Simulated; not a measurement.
# InGaP2: random displacements

Aim: for InGaP2, compute energies and forces of randomly disturbed cells.

Method: DFT PBEsol, scalar-relativistic, plane waves, PAW.

## 1. The starting structure

The structure is trigonal, space group R3m (No. 160). The conventional cell has a = 4.055 Å, b = 4.055 Å, c = 19.903 Å, α = 90.00°, β = 90.00°, γ = 120.00°. In (site symmetry 3m) has 4 P at 2.52 to 2.58 Å as nearest neighbours. Ga (site symmetry 3m) is surrounded by 4 P at 2.38 to 2.45 Å. P (site symmetry 3m) is surrounded by 1 Ga at 2.38 Å and 3 In at 2.52 Å. Around P (site symmetry 3m) lie 3 Ga at 2.45 Å and 1 In at 2.58 Å.

Structure file:

```cif
data_structure
_symmetry_space_group_name_H-M 'R3m:H'
_symmetry_Int_Tables_number 160
_cell_length_a 4.0547
_cell_length_b 4.0547
_cell_length_c 19.9030
_cell_angle_alpha 90.000
_cell_angle_beta 90.000
_cell_angle_gamma 120.000
_cell_volume 283.38
loop_
_atom_site_label
_atom_site_type_symbol
_atom_site_symmetry_multiplicity
_atom_site_Wyckoff_symbol
_atom_site_fract_x
_atom_site_fract_y
_atom_site_fract_z
_atom_site_occupancy
In1 In 3 a 0.33333 0.66667 0.16642 1
Ga1 Ga 3 a 0.66667 0.33333 0.33311 1
P1 P 3 a 0.66667 0.33333 0.21376 1
P2 P 3 a 0.33333 0.66667 0.03671 1
```

It goes back to an entry of the Materials Project, which need not be the stable form.

The cell is taken as given, not relaxed at this level.

## 2. Zero of energy

Reference values: F = -10749.7492 eV; pressure -2.60 GPa; largest force 0.057 eV/Å; gap on the mesh 0.48 eV. It was computed beforehand with the settings of the runs below.

## 3. Next: random displacements

All atoms are moved at random with no net shift, in some cells together with a random strain.

## 4. rms move = 0.192 Å

Contents of input.yaml:

```yaml
crystal:
  lattice:
    - [1.9546363006, 1.1065451255, 6.8106511148]
    - [-1.9102321309, 1.1008920619, 6.7980791342]
    - [0.0173063882, -2.5124799234, 6.858184115]
  atoms:
    - { symbol: In, position: [0.5074088833, 0.5176758088, 0.4671847707] }
    - { symbol: Ga, position: [-0.0200140062, -0.0441842005, 0.0674999002] }
    - { symbol: P, position: [0.105511637, 0.1259991791, 0.103558226] }
    - { symbol: P, position: [0.6570924858, 0.6505082126, 0.6117561031] }
basis:
  ecutwfc: 420
kpoints:
  mp_grid: { grid: [12, 12, 12] }
hamiltonian:
  xc: pbesol
scf:
  occupations: { method: gaussian, width: 0.05 }
output:
  forces: true
  stress: true
  eigenvalues: true
```

Started as:

```bash
dft run input.yaml --threads 2 --pin off --max-ram 5120MiB --backend cpu --events-out ev --progress --plain --runs-dir out
```

Standard output, cut to the lines that bear on the results:

```text
Warning: RAYON_NUM_THREADS=2 ignored (pool sized by the plan → 2); use --threads N
[...]
Pseudopotentials: kind: paw
Pseudopotential: In, paw, valence charge 13, recommended cutoff 420 eV (normal), In.paw
Pseudopotential: Ga, paw, valence charge 13, recommended cutoff 420 eV (normal), Ga.paw
Pseudopotential: P, paw, valence charge 5, recommended cutoff 420 eV (normal), P.paw
Functional definition: PBEsol
[...]
Crystal: 4 atoms, lattice volume = 95.327 Å³
Basis set: ecut = 420 eV, 1859 PW (Γ), FFT grids on a1−a2, a2−a3, a2, exchange–correlation on 54×60×96 points (8 copies of the dense FFT grid, shifted against one another)
Bands: 22, of which v1, the nominal top of the filled ones, is band 18 counted from 1 (17 counted from 0)
Symmetry: 1 space group operations
Space group: P1 (ITA 1), of the structure as read, at distance tolerance 4.6e-5 Å
k-points: 868 of 1728 (time reversal used)
[...]
SCF iter   1: F=—  HF=-10748.753678 eV  |F-HF|=—  |Δ(HF+E_count)|=         —  Δρ=4.43e-3  dr2=3.82e-2  ethr=1.77e-3  ⟨swp⟩=6.8  Hψ=97963  notcnv=0
[...]
SCF iter   9: F=-10748.742750 eV  HF=-10748.742750 eV  |F-HF|=3.29e-9  |Δ(HF+E_count)|=   1.40e-7  Δρ=4.30e-6  dr2=3.72e-8  ethr=2.78e-10  ⟨swp⟩=7.0  Hψ=90069  notcnv=0
[...]
SCF converged after 9 iterations
Free energy (F): -10748.742750 eV
[...]
E sigma→0 (E₀):  -10748.742715 eV
Entropy (-TS):   -0.000070 eV (-0.017 meV/atom)
Fermi energy:    6.833700 eV
[...]
--- Forces (eV/Å), atoms counted from 1 ---
  atom   1  In    -0.18339014    -0.73783014     0.55564633
  atom   2  Ga    -0.10881282     3.41522577     0.09254252
  atom   3  P      0.21432625     0.80025560     1.54150567
  atom   4  P      0.07787661    -3.47765574    -2.18970431
[...]
--- Stress (GPa, compression-positive) ---
        1.731784       0.404472      -0.578342
        0.404472       0.900530       2.298211
       -0.578342       2.298210      -3.292938
  P = ⅓ Tr σ = -0.2202 GPa (-2.202 kbar)
--- Band table (eV; the first three rows and the last of 868) ---
  k-point 0: bands = ["-8.6172", "-8.5027", "-8.4336", "-8.3891", "-8.3798", "-7.7062", "-7.6822", "-7.6343", "-7.5530", "-7.5406", "-5.5275", "-3.6856", "0.4921", "4.2226", "5.9846", "6.0206", "6.3286", "6.8093", "6.8755", "7.8442", "9.8067", "9.9143"]
[...]
```

It took 43 s on 2 threads of Intel Xeon 6975P-C (Granite Rapids), shared host; peak memory 1.6 GiB.

## 5. rms move = 0.068 Å

Contents of input.yaml:

```yaml
crystal:
  lattice:
    - [2.0273717651, 1.1705036343, 6.6343427726]
    - [-2.0273717651, 1.1705036343, 6.6343427726]
    - [0.0, -2.3410072687, 6.6343427726]
  atoms:
    - { symbol: In, position: [0.5080211271, 0.502114379, 0.5002780544] }
    - { symbol: Ga, position: [-0.0231507194, 0.0092836781, 0.0061555077] }
    - { symbol: P, position: [0.1251176314, 0.1262230074, 0.1063967384] }
    - { symbol: P, position: [0.6400109609, 0.6123779355, 0.6371686995] }
basis:
  ecutwfc: 420
kpoints:
  mp_grid: { grid: [12, 12, 12] }
hamiltonian:
  xc: pbesol
scf:
  occupations: { method: gaussian, width: 0.05 }
output:
  forces: true
  stress: true
  eigenvalues: true
  write_density: true
  write_potential: true
  elf: true
  volumetric_format: npy
```

Started as:

```bash
dft run input.yaml --threads 2 --pin off --max-ram 5120MiB --backend cpu --events-out ev --progress --plain --runs-dir out
```

Standard output, cut to the lines that bear on the results:

```text
[...]
SCF converged after 8 iterations
Free energy (F): -10749.647197 eV
[...]
E sigma→0 (E₀):  -10749.647196 eV
Entropy (-TS):   -0.000001 eV (-0.000 meV/atom)
Fermi energy:    6.818442 eV
[...]
--- Forces (eV/Å), atoms counted from 1 ---
  atom   1  In    -0.07515749     0.25122452    -0.75486038
  atom   2  Ga     0.88447738    -0.04917873     0.69680573
  atom   3  P      0.07883894    -0.32398332     0.01692681
  atom   4  P     -0.88816079     0.12193740     0.04114799
[...]
--- Stress (GPa, compression-positive) ---
       -2.927344      -0.553404       0.407107
       -0.553404      -2.464210       0.094806
        0.407107       0.094806      -2.326246
  P = ⅓ Tr σ = -2.5726 GPa (-25.726 kbar)
--- Band table (eV; the first three rows and the last of 868) ---
  k-point 0: bands = ["-8.2894", "-8.2489", "-8.2369", "-8.1785", "-8.1724", "-7.5786", "-7.4817", "-7.4658", "-7.3541", "-7.3487", "-5.3060", "-3.4196", "0.3888", "4.9666", "5.4969", "6.3190", "6.6281", "6.7151", "6.9175", "8.1389", "9.9319", "10.4014"]
[...]
```

Wall time 56 s (2 threads of Intel Xeon 6975P-C (Granite Rapids), shared host); peak memory 1.6 GiB.

Density in a lattice plane of the grid's cell (edges 4.05 and 4.05 Å, at 0.358 of the third edge), which holds P.

Ten even steps from ' ' (0.03 e/Å³) to '@' (0.73 e/Å³):
```
++##%%@@@@@@@@@@%%**==--::..              ..::--
--==**%%@@@@@@@@%%**==--::..                ..::
..::==++**##%%%%##++==--::..                  ..
....::--==++****++==--::::..                    
  ....::----========--::....                    
    ....::::----------::::..                    
      ....::::--------::::....                  
      ......::----==----::::....                
    ........::--========--::::........          
..........::::--==++++++==----::................
::::::::::::::----==++++++==----::::::::::::::::
======------------====++++++==------------======
####****++==----------========--------==++****##
%%%%%%%%##**++==--------------------==++**##%%%%
%%####%%@@@@##++==--::::::::::::::----++**%%@@@@
##==--++##@@@@##++==--::::......::::--==**%%@@@@
##--....--**@@@@##++--::............::--++##@@@@
%%==..  ..--##@@%%++==::......  ......::--++##@@
%%##==::..--**%%%%**==::....        ....::--++##
##%%##**++++##%%%%**==--::..            ..::--++
```
Columns run along the first of these edges and rows up along the second, over one cell in 24 and 20 even steps from the bottom left corner. Atoms in the plane (fractional): P at (0.13, 0.11).

ELF in the same plane.

Ten even steps from ' ' (0.00) to '@' (0.88):
```
%%%%%%########%%%%%%%%##**==--..    ....--++**%%
##%%@@@@@@@@@@@@@@@@%%##**==--..        ..--==**
**##%%@@@@@@@@@@@@@@%%##**==--..          ..::==
==++**%%%%@@@@@@@@%%%%##**==--..            ..::
::--==++**############**++==::..              ..
....::--====++++++++++====--::....              
......::::----------------::::......            
......::::::::::::::::::::::::::................
----::::::::::::::::::::::::::::::::------------
++++====--::::::::::::::::::::::::--==++++++++++
######**++==--::::::::::::::::::--==++**########
%%%%%%%%##**==--::::::::::::::::--==**##%%%%%%%%
%%%%@@@@@@%%##++--::::::::::::::--==**%%@@@@@@%%
####%%@@@@@@@@##++--::::::::::::--==##%%@@@@@@%%
++--==**%%@@@@@@%%**==--::::::::--==##%%@@@@@@%%
--    ..==##@@@@@@%%**==--::::::--==**%%@@@@@@##
--        --##@@@@@@##**==::::::::==**##@@@@@@##
==        ..==%%@@@@%%##++--::::::--==**%%@@@@%%
##--        ::**%%@@%%##**==::....::--++##%%%%%%
%%##==::....--**%%%%%%##**==::......::--++##%%%%
```
Columns run along the first of these edges and rows up along the second, over one cell in 24 and 20 even steps from the bottom left corner. Atoms in the plane (fractional): P at (0.13, 0.11).

Both are smooth fields of the valence electrons: close to the nuclei they are not physical.

The highest ELF values outside the cores: 0.91 on the P–Ga line, 0.9 Å from P; 0.90 on the P–In line, 0.8 Å from P; 0.90 in the shell around P, 0.8 Å from P.

## 6. Point rms move = 0.174 Å

Contents of input.yaml:

```yaml
crystal:
  lattice:
    - [2.0273717651, 1.1705036343, 6.6343427726]
    - [-2.0273717651, 1.1705036343, 6.6343427726]
    - [0.0, -2.3410072687, 6.6343427726]
  atoms:
    - { symbol: In, position: [0.48516338, 0.4647611366, 0.5304425892] }
    - { symbol: Ga, position: [0.0186237918, -0.0229497061, -0.0072347353] }
    - { symbol: P, position: [0.1213864391, 0.1758418417, 0.0740323779] }
    - { symbol: P, position: [0.6248253891, 0.6323457278, 0.6527587682] }
basis:
  ecutwfc: 420
kpoints:
  mp_grid: { grid: [12, 12, 12] }
hamiltonian:
  xc: pbesol
scf:
  occupations: { method: gaussian, width: 0.05 }
output:
  forces: true
  stress: true
  eigenvalues: true
```

Started as:

```bash
dft run input.yaml --threads 2 --pin off --max-ram 5120MiB --backend cpu --events-out ev --progress --plain --runs-dir out
```

Standard output, cut to the lines that bear on the results:

```text
[...]
SCF converged after 7 iterations
Free energy (F): -10748.620620 eV
[...]
E sigma→0 (E₀):  -10748.620617 eV
Entropy (-TS):   -0.000005 eV (-0.001 meV/atom)
Fermi energy:    6.960355 eV
[...]
--- Forces (eV/Å), atoms counted from 1 ---
  atom   1  In    -0.45770554     4.81964914     2.31063181
  atom   2  Ga    -1.09113471    -0.53871325     1.10194981
  atom   3  P      0.55626522    -4.98120414    -2.05988088
  atom   4  P      0.99258150     0.70025515    -1.35272005
[...]
--- Stress (GPa, compression-positive) ---
       -2.411989       3.276762      -0.357646
        3.276762      10.363710       4.372588
       -0.357646       4.372587      -4.016034
  P = ⅓ Tr σ = 1.3119 GPa (13.119 kbar)
--- Band table (eV; the first three rows and the last of 868) ---
  k-point 0: bands = ["-8.3233", "-8.2525", "-8.2111", "-8.2018", "-8.1455", "-8.1393", "-7.8895", "-7.7918", "-7.6757", "-7.6520", "-5.2633", "-3.6825", "1.0989", "4.9311", "5.3858", "5.9262", "6.5601", "6.8724", "7.0295", "7.8774", "10.0003", "10.1872"]
[...]
```

Run time: 40 s. Hardware: 2 threads of Intel Xeon 6975P-C (Granite Rapids), shared host; peak memory 1.6 GiB.

## 7. rms move = 0.108 Å

Contents of input.yaml:

```yaml
crystal:
  lattice:
    - [1.807800365, 1.2617054774, 6.4962883415]
    - [-2.2476811034, 1.1448959151, 6.6513191925]
    - [-0.3211004175, -2.168570182, 6.5318076859]
  atoms:
    - { symbol: In, position: [0.5020680148, 0.5109497899, 0.505985037] }
    - { symbol: Ga, position: [0.0107205465, -0.0082960736, 0.0069853652] }
    - { symbol: P, position: [0.1140660039, 0.1017677221, 0.1224813849] }
    - { symbol: P, position: [0.6231444347, 0.6455775616, 0.6145472128] }
basis:
  ecutwfc: 420
kpoints:
  mp_grid: { grid: [12, 12, 12] }
hamiltonian:
  xc: pbesol
scf:
  occupations: { method: gaussian, width: 0.05 }
output:
  forces: true
  stress: true
  eigenvalues: true
```

Started as:

```bash
dft run input.yaml --threads 2 --pin off --max-ram 5120MiB --backend cpu --events-out ev --progress --plain --runs-dir out
```

Standard output, cut to the lines that bear on the results:

```text
Warning: RAYON_NUM_THREADS=2 ignored (pool sized by the plan → 2); use --threads N
[...]
[... 5 set-up lines as earlier in the session ...]
[...]
Crystal: 4 atoms, lattice volume = 89.476 Å³
Basis set: ecut = 420 eV, 1753 PW (Γ), FFT grids on a1−a3, a2−a3, a1, exchange–correlation on 54×54×96 points (8 copies of the dense FFT grid, shifted against one another)
Bands: 22, of which v1, the nominal top of the filled ones, is band 18 counted from 1 (17 counted from 0)
[... 1 set-up line as earlier in the session ...]
Space group: P1 (ITA 1), of the structure as read, at distance tolerance 4.5e-5 Å
k-points: 868 of 1728 (time reversal used)
[...]
SCF iter   1: F=—  HF=-10749.220572 eV  |F-HF|=—  |Δ(HF+E_count)|=         —  Δρ=4.84e-3  dr2=3.12e-2  ethr=1.77e-3  ⟨swp⟩=6.8  Hψ=98471  notcnv=0
[...]
SCF iter   7: F=-10749.210402 eV  HF=-10749.210402 eV  |F-HF|=3.55e-8  |Δ(HF+E_count)|=   6.68e-7  Δρ=6.11e-6  dr2=3.34e-8  ethr=2.78e-10  ⟨swp⟩=7.8  Hψ=98072  notcnv=0
[...]
SCF converged after 7 iterations
Free energy (F): -10749.210402 eV
[...]
E sigma→0 (E₀):  -10749.210402 eV
Entropy (-TS):   -0.000000 eV (-0.000 meV/atom)
Fermi energy:    7.780647 eV
[...]
--- Forces (eV/Å), atoms counted from 1 ---
  atom   1  In     0.92541905    -0.36366454    -1.77411293
  atom   2  Ga    -0.10287563     0.42338520    -1.94358229
  atom   3  P     -0.97970422     0.37854708     2.56631527
  atom   4  P      0.15714891    -0.43827206     1.15138834
[...]
--- Stress (GPa, compression-positive) ---
       -1.914024      -4.303495       3.951655
       -4.303495       0.624031      -0.643263
        3.951654      -0.643263       9.574885
  P = ⅓ Tr σ = 2.7616 GPa (27.616 kbar)
--- Band table (eV; the first three rows and the last of 868) ---
[... band rows left out ...]
[...]
```

Run time: 38 s. Hardware: 2 threads of Intel Xeon 6975P-C (Granite Rapids), shared host; peak memory 1.5 GiB.

## 8. rms move = 0.519 Å

Contents of input.yaml:

```yaml
crystal:
  lattice:
    - [2.1187979772, 1.2105568497, 6.6261870808]
    - [-1.8837895645, 1.147271167, 6.565537019]
    - [0.0626971974, -2.3862620541, 6.6008786951]
  atoms:
    - { symbol: In, position: [0.4241125981, 0.4453154036, 0.582746847] }
    - { symbol: Ga, position: [0.0385593675, 0.107983072, -0.1706209005] }
    - { symbol: P, position: [0.1507863033, 0.1785904945, 0.0567377621] }
    - { symbol: P, position: [0.6365407312, 0.51811003, 0.7811352914] }
basis:
  ecutwfc: 420
kpoints:
  mp_grid: { grid: [12, 12, 12] }
hamiltonian:
  xc: pbesol
scf:
  occupations: { method: gaussian, width: 0.05 }
output:
  forces: true
  stress: true
  eigenvalues: true
```

Started as:

```bash
dft run input.yaml --threads 2 --pin off --max-ram 5120MiB --backend cpu --events-out ev --progress --plain --runs-dir out
```

Standard output, cut to the lines that bear on the results:

```text
Warning: RAYON_NUM_THREADS=2 ignored (pool sized by the plan → 2); use --threads N
[...]
[... 5 set-up lines as earlier in the session ...]
[...]
Crystal: 4 atoms, lattice volume = 94.102 Å³
Basis set: ecut = 420 eV, 1845 PW (Γ), FFT grids on a1−a2, a2−a3, a2, exchange–correlation on 54×54×96 points (8 copies of the dense FFT grid, shifted against one another)
Bands: 22, of which v1, the nominal top of the filled ones, is band 18 counted from 1 (17 counted from 0)
[... 2 set-up lines as earlier in the session ...]
k-points: 868 of 1728 (time reversal used)
[...]
SCF iter   1: F=—  HF=-10738.485610 eV  |F-HF|=—  |Δ(HF+E_count)|=         —  Δρ=6.04e-3  dr2=4.91e-2  ethr=1.77e-3  ⟨swp⟩=8.0  Hψ=115060  notcnv=0
[...]
SCF iter   9: F=-10738.472945 eV  HF=-10738.472945 eV  |F-HF|=8.95e-10  |Δ(HF+E_count)|=   8.99e-9  Δρ=3.27e-6  dr2=1.93e-8  ethr=2.78e-10  ⟨swp⟩=7.7  Hψ=91254  notcnv=0
[...]
SCF converged after 9 iterations
Free energy (F): -10738.472945 eV
[...]
E sigma→0 (E₀):  -10738.472485 eV
Entropy (-TS):   -0.000920 eV (-0.230 meV/atom)
Fermi energy:    6.715310 eV
[...]
--- Forces (eV/Å), atoms counted from 1 ---
  atom   1  In     0.54394562    20.64580348     5.35367231
  atom   2  Ga    21.79054025    -1.64269322     4.60881883
  atom   3  P     -0.26443844   -20.69548457    -4.99397704
  atom   4  P    -22.07007557     1.69234090    -4.96853255
[...]
--- Stress (GPa, compression-positive) ---
       52.029241      -2.555436      11.551157
       -2.555434      54.795706      15.918454
       11.551154      15.918454       2.746710
  P = ⅓ Tr σ = 36.5239 GPa (365.239 kbar)
--- Band table (eV; the first three rows and the last of 868) ---
[... band rows left out ...]
[...]
```

Run time: 45 s. Hardware: 2 threads of Intel Xeon 6975P-C (Granite Rapids), shared host; peak memory 1.6 GiB.

## 9. Results of the scan

All points in order; energies are free energies above the reference cell:

```
rms move (Å)  ΔE (meV/atom)  largest force (eV/Å)  shortest distance (Å)  pressure (GPa)  gap on the mesh (eV)
       0.000            0.0                  0.06                   2.38            -2.6                  0.48
       0.068           25.5                  1.13                   2.34            -2.6                  0.20
       0.108          134.7                  2.77                   2.16             2.8                  0.27
       0.174          282.2                  5.42                   2.17             1.3                  0.15
       0.192          251.6                  4.11                   2.13            -0.2                  0.03
       0.519         2819.1                 22.69                   1.66            36.5                  0.00
```

Where the gap reads zero, the mesh chosen for the insulator is on the coarse side.

## 10. Summary of results

```
      quantity                                      value
costliest cell  2819.1 meV/atom at an rms move of 0.519 Å
```

**Reading.** The cost runs from 25.5 to 2819.1 meV/atom. Energy over the square of the rms move lies between 5.5 and 11.6 eV/Å² per atom; a harmonic solid under isotropic random moves would keep it roughly constant, while strain and close contacts change it. The gap on the mesh, 0.48 eV at the start, reads zero at rms move = 0.519. Where forces pass 15 eV/Å atoms stand far too close, the PAW spheres overlap strongly and those numbers are rough.
